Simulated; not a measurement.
# Ga: a two-dimensional strain map, part 3 of 3

This session takes Ga and sets out to map the energy over biaxial and axial strain.

DFT PBEsol, scalar-relativistic, plane waves, PAW. The steps go on from the part before.

### Step 19. Point p = 0.025, q = -0.050

Contents of input.yaml:

```yaml
crystal:
  lattice:
    - [1.48625, -4.166625, 0.0]
    - [1.48625, 4.166625, 0.0]
    - [0.0, 0.0, 3.0115]
  atoms:
    - { symbol: Ga, position: [0.867, 0.133, 0.25] }
    - { symbol: Ga, position: [0.133, 0.867, 0.75] }
basis:
  ecutwfc: 420
kpoints:
  mp_grid: { grid: [18, 18, 16] }
hamiltonian:
  xc: pbesol
scf:
  occupations: { method: gaussian, width: 0.15 }
output:
  forces: true
  stress: true
  eigenvalues: true
```

Started as:

```sh
> dft run input.yaml --threads 1 --pin off --max-ram 2560MiB --backend cpu --events-out ev --progress --plain --runs-dir out
```

The program printed, cut to the lines that bear on the results:

```text
[...]
SCF converged after 6 iterations
Free energy (F): -7486.326659 eV
[...]
E sigma→0 (E₀):  -7486.322009 eV
Entropy (-TS):   -0.009300 eV (-4.650 meV/atom)
Fermi energy:    9.730488 eV
[...]
--- Forces (eV/Å), atoms counted from 1 ---
  atom   1  Ga     0.00000000     0.21883473     0.00000000
  atom   2  Ga    -0.00000000    -0.21883473    -0.00000000
[...]
--- Stress (GPa, compression-positive) ---
       -4.124905       0.000000       0.000000
        0.000000      -0.387463      -0.000000
        0.000000      -0.000000       0.494991
  P = ⅓ Tr σ = -1.3391 GPa (-13.391 kbar)
--- Band table (eV; the first three rows and the last of 819) ---
  k-point 0: bands = ["-5.4235", "-5.3398", "-5.3015", "-5.2741", "-5.1243", "-5.0889", "-5.0816", "-5.0704", "-5.0408", "-4.8903", "-1.5392", "7.0764", "7.7102", "14.1141", "16.6097", "17.5604", "17.7609"]
[...]
```

Run time: 25 s. Hardware: 1 thread of Arm Neoverse V1, shared host; peak memory 0.66 GiB.

### Step 20. Point p = 0.025, q = 0.000

input.yaml, as its differences from that of step 19:

```diff
@@ -4,3 +4,3 @@
     - [1.48625, 4.166625, 0.0]
-    - [0.0, 0.0, 3.0115]
+    - [0.0, 0.0, 3.17]
   atoms:
```

Started as:

```sh
> dft run input.yaml --threads 1 --pin off --max-ram 2560MiB --backend cpu --events-out ev --progress --plain --runs-dir out
```

The program printed, cut to the lines that bear on the results:

```text
[...]
SCF converged after 6 iterations
Free energy (F): -7486.313519 eV
[...]
E sigma→0 (E₀):  -7486.309005 eV
Entropy (-TS):   -0.009027 eV (-4.513 meV/atom)
Fermi energy:    9.045748 eV
[...]
--- Forces (eV/Å), atoms counted from 1 ---
  atom   1  Ga     0.00000000     0.17864402     0.00000000
  atom   2  Ga    -0.00000000    -0.17864402     0.00000000
[...]
--- Stress (GPa, compression-positive) ---
       -5.815685       0.000000       0.000000
        0.000000      -3.441530      -0.000000
        0.000000      -0.000000      -2.518693
  P = ⅓ Tr σ = -3.9253 GPa (-39.253 kbar)
--- Band table (eV; the first three rows and the last of 819) ---
  k-point 0: bands = ["-6.0210", "-5.9889", "-5.9330", "-5.9128", "-5.7600", "-5.7404", "-5.7163", "-5.7114", "-5.7016", "-5.5591", "-1.8261", "6.8021", "7.2186", "12.3081", "15.8921", "16.2815", "17.1907"]
[...]
```

Wall time 24 s (1 thread of Arm Neoverse V1, shared host); peak memory 0.68 GiB.

### Step 21. p = 0.025, q = 0.050

input.yaml, as its differences from that of step 20:

```diff
@@ -4,3 +4,3 @@
     - [1.48625, 4.166625, 0.0]
-    - [0.0, 0.0, 3.17]
+    - [0.0, 0.0, 3.3285]
   atoms:
```

Started as:

```sh
> dft run input.yaml --threads 1 --pin off --max-ram 2560MiB --backend cpu --events-out ev --progress --plain --runs-dir out
```

The program printed, cut to the lines that bear on the results:

```text
[...]
SCF converged after 6 iterations
Free energy (F): -7486.264940 eV
[...]
E sigma→0 (E₀):  -7486.259916 eV
Entropy (-TS):   -0.010048 eV (-5.024 meV/atom)
Fermi energy:    8.382620 eV
[...]
--- Forces (eV/Å), atoms counted from 1 ---
  atom   1  Ga     0.00000000     0.14241359     0.00000000
  atom   2  Ga     0.00000000    -0.14241359     0.00000000
[...]
--- Stress (GPa, compression-positive) ---
       -6.600046       0.000000       0.000000
        0.000000      -5.423657       0.000000
        0.000000       0.000000      -5.199288
  P = ⅓ Tr σ = -5.7410 GPa (-57.410 kbar)
--- Band table (eV; the first three rows and the last of 819) ---
  k-point 0: bands = ["-6.5776", "-6.5772", "-6.5170", "-6.5000", "-6.3455", "-6.3403", "-6.3102", "-6.3039", "-6.2928", "-6.1728", "-2.0892", "6.5561", "6.6913", "10.7744", "14.3346", "15.9727", "16.8395"]
[...]
```

It took 26 s on 1 thread of Arm Neoverse V1, shared host; peak memory 0.69 GiB.

### Step 22. Point p = 0.050, q = -0.025

input.yaml, as its differences from that of step 21:

```diff
@@ -2,5 +2,5 @@
   lattice:
-    - [1.48625, -4.166625, 0.0]
-    - [1.48625, 4.166625, 0.0]
-    - [0.0, 0.0, 3.3285]
+    - [1.5225, -4.26825, 0.0]
+    - [1.5225, 4.26825, 0.0]
+    - [0.0, 0.0, 3.09075]
   atoms:
```

Started as:

```sh
> dft run input.yaml --threads 1 --pin off --max-ram 2560MiB --backend cpu --events-out ev --progress --plain --runs-dir out
```

The program printed, cut to the lines that bear on the results:

```text
[...]
SCF converged after 6 iterations
Free energy (F): -7486.272947 eV
[...]
E sigma→0 (E₀):  -7486.268009 eV
Entropy (-TS):   -0.009876 eV (-4.938 meV/atom)
Fermi energy:    8.739727 eV
[...]
--- Forces (eV/Å), atoms counted from 1 ---
  atom   1  Ga     0.00000000     0.18053266     0.00000000
  atom   2  Ga     0.00000000    -0.18053266     0.00000000
[...]
--- Stress (GPa, compression-positive) ---
       -6.320741       0.000000       0.000000
        0.000000      -3.901097       0.000000
        0.000000       0.000000      -3.232680
  P = ⅓ Tr σ = -4.4848 GPa (-44.848 kbar)
--- Band table (eV; the first three rows and the last of 819) ---
  k-point 0: bands = ["-6.2861", "-6.2240", "-6.1913", "-6.1623", "-6.0427", "-6.0115", "-6.0100", "-5.9976", "-5.9756", "-5.8452", "-1.9573", "6.3543", "6.6045", "12.9071", "15.2991", "16.2056", "16.4427"]
[...]
```

It took 26 s on 1 thread of Arm Neoverse V1, shared host; peak memory 0.69 GiB.

### Step 23. Point p = 0.050, q = 0.025

input.yaml, as its differences from that of step 22:

```diff
@@ -4,3 +4,3 @@
     - [1.5225, 4.26825, 0.0]
-    - [0.0, 0.0, 3.09075]
+    - [0.0, 0.0, 3.24925]
   atoms:
@@ -20 +20,5 @@
   eigenvalues: true
+  write_density: true
+  write_potential: true
+  elf: true
+  volumetric_format: npy
```

Started as:

```sh
> dft run input.yaml --threads 1 --pin off --max-ram 2560MiB --backend cpu --events-out ev --progress --plain --runs-dir out
```

The program printed, cut to the lines that bear on the results:

```text
[...]
SCF converged after 6 iterations
Free energy (F): -7486.218095 eV
[...]
E sigma→0 (E₀):  -7486.213262 eV
Entropy (-TS):   -0.009666 eV (-4.833 meV/atom)
Fermi energy:    8.113302 eV
[...]
--- Forces (eV/Å), atoms counted from 1 ---
  atom   1  Ga     0.00000000     0.14505791     0.00000000
  atom   2  Ga    -0.00000000    -0.14505791    -0.00000000
[...]
--- Stress (GPa, compression-positive) ---
       -7.412595       0.000000       0.000000
        0.000000      -5.944727      -0.000000
        0.000000      -0.000000      -5.254389
  P = ⅓ Tr σ = -6.2039 GPa (-62.039 kbar)
--- Band table (eV; the first three rows and the last of 819) ---
  k-point 0: bands = ["-6.8413", "-6.8200", "-6.7734", "-6.7506", "-6.6282", "-6.6143", "-6.5914", "-6.5869", "-6.5816", "-6.4587", "-2.2153", "6.1087", "6.1406", "11.2606", "14.7406", "14.9978", "15.8643"]
[...]
```

Run time: 37 s. Hardware: 1 thread of Arm Neoverse V1, shared host; peak memory 0.68 GiB.

Axes a, b and c in the maps are those of this run's conventional cell (a, b, c = 3.045, 8.537, 3.249 Å).

Density in a lattice plane of the grid's cell (edges 8.54 and 3.25 Å, at 0.000 of the third edge), which holds Ga.

Values in e/Å³, 6 rows by 12 columns:
```
 0.24  0.15  0.14  0.13  0.14  0.12  0.06  0.05  0.08  0.29 11.49  5.16
 0.24  0.15  0.14  0.13  0.14  0.12  0.06  0.05  0.08  0.29 11.58  5.19
 0.23  0.44  0.51  0.18  0.11  0.08  0.06  0.08  0.11  0.18  0.51  0.44
 0.24  5.19 11.58  0.29  0.08  0.05  0.06  0.12  0.14  0.13  0.14  0.15
 0.24  5.16 11.49  0.29  0.08  0.05  0.06  0.12  0.14  0.13  0.14  0.15
 0.23  0.44  0.52  0.18  0.11  0.08  0.06  0.08  0.11  0.18  0.52  0.44
```
Columns run along the first of these edges and rows up along the second, over one cell in 12 and 6 even steps from the bottom left corner. Atoms in the plane (fractional): Ga at (0.13, 0.25), Ga at (0.87, 0.75).

ELF in the same plane.

Ten even steps from '0' (0.05) to '9' (0.47):
```
887666667653111135551026
775445677764100025531805
887666667653111135551026
976555765432123456755567
862015553111135676666678
750813552000146777654457
862015553111135676666678
976655765432123456755667
```
Columns run along the first of these edges and rows up along the second, over one cell in 24 and 8 even steps from the bottom left corner. Atoms in the plane (fractional): Ga at (0.13, 0.25), Ga at (0.87, 0.75).

Both are smooth fields of the valence electrons: close to the nuclei they are not physical.

The highest ELF values outside the cores: 0.47 on the Ga–Ga line, 1.4 Å from Ga.

### Step 24. At p = -0.025, q = -0.025

Contents of input.yaml:

```yaml
crystal:
  lattice:
    - [1.41375, -3.963375, 0.0]
    - [1.41375, 3.963375, 0.0]
    - [0.0, 0.0, 3.09075]
  atoms:
    - { symbol: Ga, position: [0.867, 0.133, 0.25] }
    - { symbol: Ga, position: [0.133, 0.867, 0.75] }
basis:
  ecutwfc: 420
kpoints:
  mp_grid: { grid: [18, 18, 16] }
hamiltonian:
  xc: pbesol
scf:
  occupations: { method: gaussian, width: 0.15 }
output:
  forces: true
  stress: true
  eigenvalues: true
```

Started as:

```sh
> dft run input.yaml --threads 1 --pin off --max-ram 2560MiB --backend cpu --events-out ev --progress --plain --runs-dir out
```

The program printed, cut to the lines that bear on the results:

```text
[...]
SCF converged after 7 iterations
Free energy (F): -7486.353522 eV
[...]
E sigma→0 (E₀):  -7486.349426 eV
Entropy (-TS):   -0.008192 eV (-4.096 meV/atom)
Fermi energy:    10.813327 eV
[...]
--- Forces (eV/Å), atoms counted from 1 ---
  atom   1  Ga     0.00000000     0.23692093     0.00000000
  atom   2  Ga    -0.00000000    -0.23692093    -0.00000000
[...]
--- Stress (GPa, compression-positive) ---
       -0.292761       0.000000       0.000000
        0.000000       3.473794      -0.000000
        0.000000      -0.000000       4.732024
  P = ⅓ Tr σ = 2.6377 GPa (26.377 kbar)
--- Band table (eV; the first three rows and the last of 819) ---
  k-point 0: bands = ["-4.5102", "-4.4708", "-4.3869", "-4.3800", "-4.1416", "-4.1179", "-4.0862", "-4.0677", "-4.0647", "-3.8786", "-1.0790", "8.2601", "9.3828", "13.7654", "17.5712", "19.0354", "20.0127"]
[...]
```

It took 25 s on 1 thread of Arm Neoverse V1, shared host; peak memory 0.63 GiB.

### Step 25. At p = -0.025, q = 0.025

input.yaml, as its differences from that of step 24:

```diff
@@ -4,3 +4,3 @@
     - [1.41375, 3.963375, 0.0]
-    - [0.0, 0.0, 3.09075]
+    - [0.0, 0.0, 3.24925]
   atoms:
```

Started as:

```sh
> dft run input.yaml --threads 1 --pin off --max-ram 2560MiB --backend cpu --events-out ev --progress --plain --runs-dir out
```

The program printed, cut to the lines that bear on the results:

```text
[...]
SCF converged after 6 iterations
Free energy (F): -7486.377805 eV
[...]
E sigma→0 (E₀):  -7486.373768 eV
Entropy (-TS):   -0.008073 eV (-4.036 meV/atom)
Fermi energy:    10.025278 eV
[...]
--- Forces (eV/Å), atoms counted from 1 ---
  atom   1  Ga     0.00000000     0.18120594     0.00000000
  atom   2  Ga     0.00000000    -0.18120594     0.00000000
[...]
--- Stress (GPa, compression-positive) ---
       -2.052562       0.000000       0.000000
        0.000000      -0.348596       0.000000
        0.000000       0.000000      -0.083020
  P = ⅓ Tr σ = -0.8281 GPa (-8.281 kbar)
--- Band table (eV; the first three rows and the last of 819) ---
  k-point 0: bands = ["-5.1346", "-5.1343", "-5.0502", "-5.0447", "-4.8055", "-4.7994", "-4.7612", "-4.7498", "-4.7294", "-4.5798", "-1.3904", "7.9685", "8.7711", "12.0661", "15.8394", "18.6790", "19.6126"]
[...]
```

Wall time 25 s (1 thread of Arm Neoverse V1, shared host); peak memory 0.66 GiB.

### Step 26. At p = 0.025, q = -0.025

input.yaml, as its differences from that of step 25:

```diff
@@ -2,5 +2,5 @@
   lattice:
-    - [1.41375, -3.963375, 0.0]
-    - [1.41375, 3.963375, 0.0]
-    - [0.0, 0.0, 3.24925]
+    - [1.48625, -4.166625, 0.0]
+    - [1.48625, 4.166625, 0.0]
+    - [0.0, 0.0, 3.09075]
   atoms:
```

Started as:

```sh
> dft run input.yaml --threads 1 --pin off --max-ram 2560MiB --backend cpu --events-out ev --progress --plain --runs-dir out
```

The program printed, cut to the lines that bear on the results:

```text
[...]
SCF converged after 7 iterations
Free energy (F): -7486.324489 eV
[...]
E sigma→0 (E₀):  -7486.319664 eV
Entropy (-TS):   -0.009649 eV (-4.825 meV/atom)
Fermi energy:    9.387378 eV
[...]
--- Forces (eV/Å), atoms counted from 1 ---
  atom   1  Ga     0.00000000     0.19616000     0.00000000
  atom   2  Ga    -0.00000000    -0.19616000     0.00000000
[...]
--- Stress (GPa, compression-positive) ---
       -5.098831       0.000000       0.000000
        0.000000      -2.011333      -0.000000
        0.000000      -0.000000      -1.101308
  P = ⅓ Tr σ = -2.7372 GPa (-27.372 kbar)
--- Band table (eV; the first three rows and the last of 819) ---
  k-point 0: bands = ["-5.7270", "-5.6720", "-5.6230", "-5.5998", "-5.4483", "-5.4185", "-5.4049", "-5.3997", "-5.3786", "-5.2316", "-1.6858", "6.9355", "7.4681", "13.1736", "16.4429", "16.7875", "17.3733"]
[...]
```

It took 29 s on 1 thread of Arm Neoverse V1, shared host; peak memory 0.67 GiB.

### Step 27. Point p = 0.025, q = 0.025

input.yaml, as its differences from that of step 26:

```diff
@@ -4,3 +4,3 @@
     - [1.48625, 4.166625, 0.0]
-    - [0.0, 0.0, 3.09075]
+    - [0.0, 0.0, 3.24925]
   atoms:
```

Started as:

```sh
> dft run input.yaml --threads 1 --pin off --max-ram 2560MiB --backend cpu --events-out ev --progress --plain --runs-dir out
```

The program printed, cut to the lines that bear on the results:

```text
[...]
SCF converged after 6 iterations
Free energy (F): -7486.293376 eV
[...]
E sigma→0 (E₀):  -7486.288695 eV
Entropy (-TS):   -0.009363 eV (-4.681 meV/atom)
Fermi energy:    8.704535 eV
[...]
--- Forces (eV/Å), atoms counted from 1 ---
  atom   1  Ga     0.00000000     0.16027151     0.00000000
  atom   2  Ga     0.00000000    -0.16027151     0.00000000
[...]
--- Stress (GPa, compression-positive) ---
       -6.166167       0.000000       0.000000
        0.000000      -4.583389       0.000000
        0.000000       0.000000      -4.013979
  P = ⅓ Tr σ = -4.9212 GPa (-49.212 kbar)
--- Band table (eV; the first three rows and the last of 819) ---
  k-point 0: bands = ["-6.3044", "-6.2901", "-6.2309", "-6.2126", "-6.0589", "-6.0474", "-6.0196", "-6.0097", "-6.0072", "-5.8725", "-1.9604", "6.6759", "6.9602", "11.5107", "15.0758", "16.1248", "17.0129"]
[...]
```

Run time: 25 s. Hardware: 1 thread of Arm Neoverse V1, shared host; peak memory 0.69 GiB.

### Step 28. Results of the scan

Energy above the undisturbed cell in meV/atom; points alike by symmetry are filled in, and a dash was not computed:

| p \ q | -0.050 | -0.025 | 0.000 | 0.025 | 0.050 |
| --- | --- | --- | --- | --- | --- |
| -0.050 | 48.3 | 20.8 | 2.8 | -7.4 | -11.4 |
| -0.025 | 18.7 | 1.6 | -7.7 | -10.5 | -7.8 |
| 0.000 | 9.0 | 1.5 | 0.0 | 4.3 | 13.1 |
| 0.025 | 15.1 | 16.2 | 21.6 | 31.7 | 45.9 |
| 0.050 | 33.8 | 41.9 | 54.1 | 69.4 | 87.9 |

Pressure in GPa:

```csv
p \ q,-0.050,-0.025,0.000,0.025,0.050
-0.050,9.4,6.7,4.4,2.6,1.0
-0.025,4.9,2.6,0.7,-0.8,-2.1
0.000,1.3,-0.4,-1.9,-3.2,-4.2
0.025,-1.3,-2.7,-3.9,-4.9,-5.7
0.050,-3.4,-4.5,-5.4,-6.2,-6.8
```

### Step 29. Results

What follows sums up all 3 parts.

| quantity | value |
| --- | --- |
| highest point | 87.9 meV/atom at (p, q) = (0.050, 0.050) |
| lowest point away from the origin | -11.4 meV/atom at (-0.050, 0.050) |

In words: Of the points run, the lowest is (-0.050, 0.050), 11.4 meV/atom below the undisturbed cell, which was taken as given and not relaxed at this level. At |p| = |q| = 0.050, points where p and q have the same sign cost 68.1 meV/atom on average, those of opposite sign 11.2: stretching in the plane is cheaper with a contraction along z.
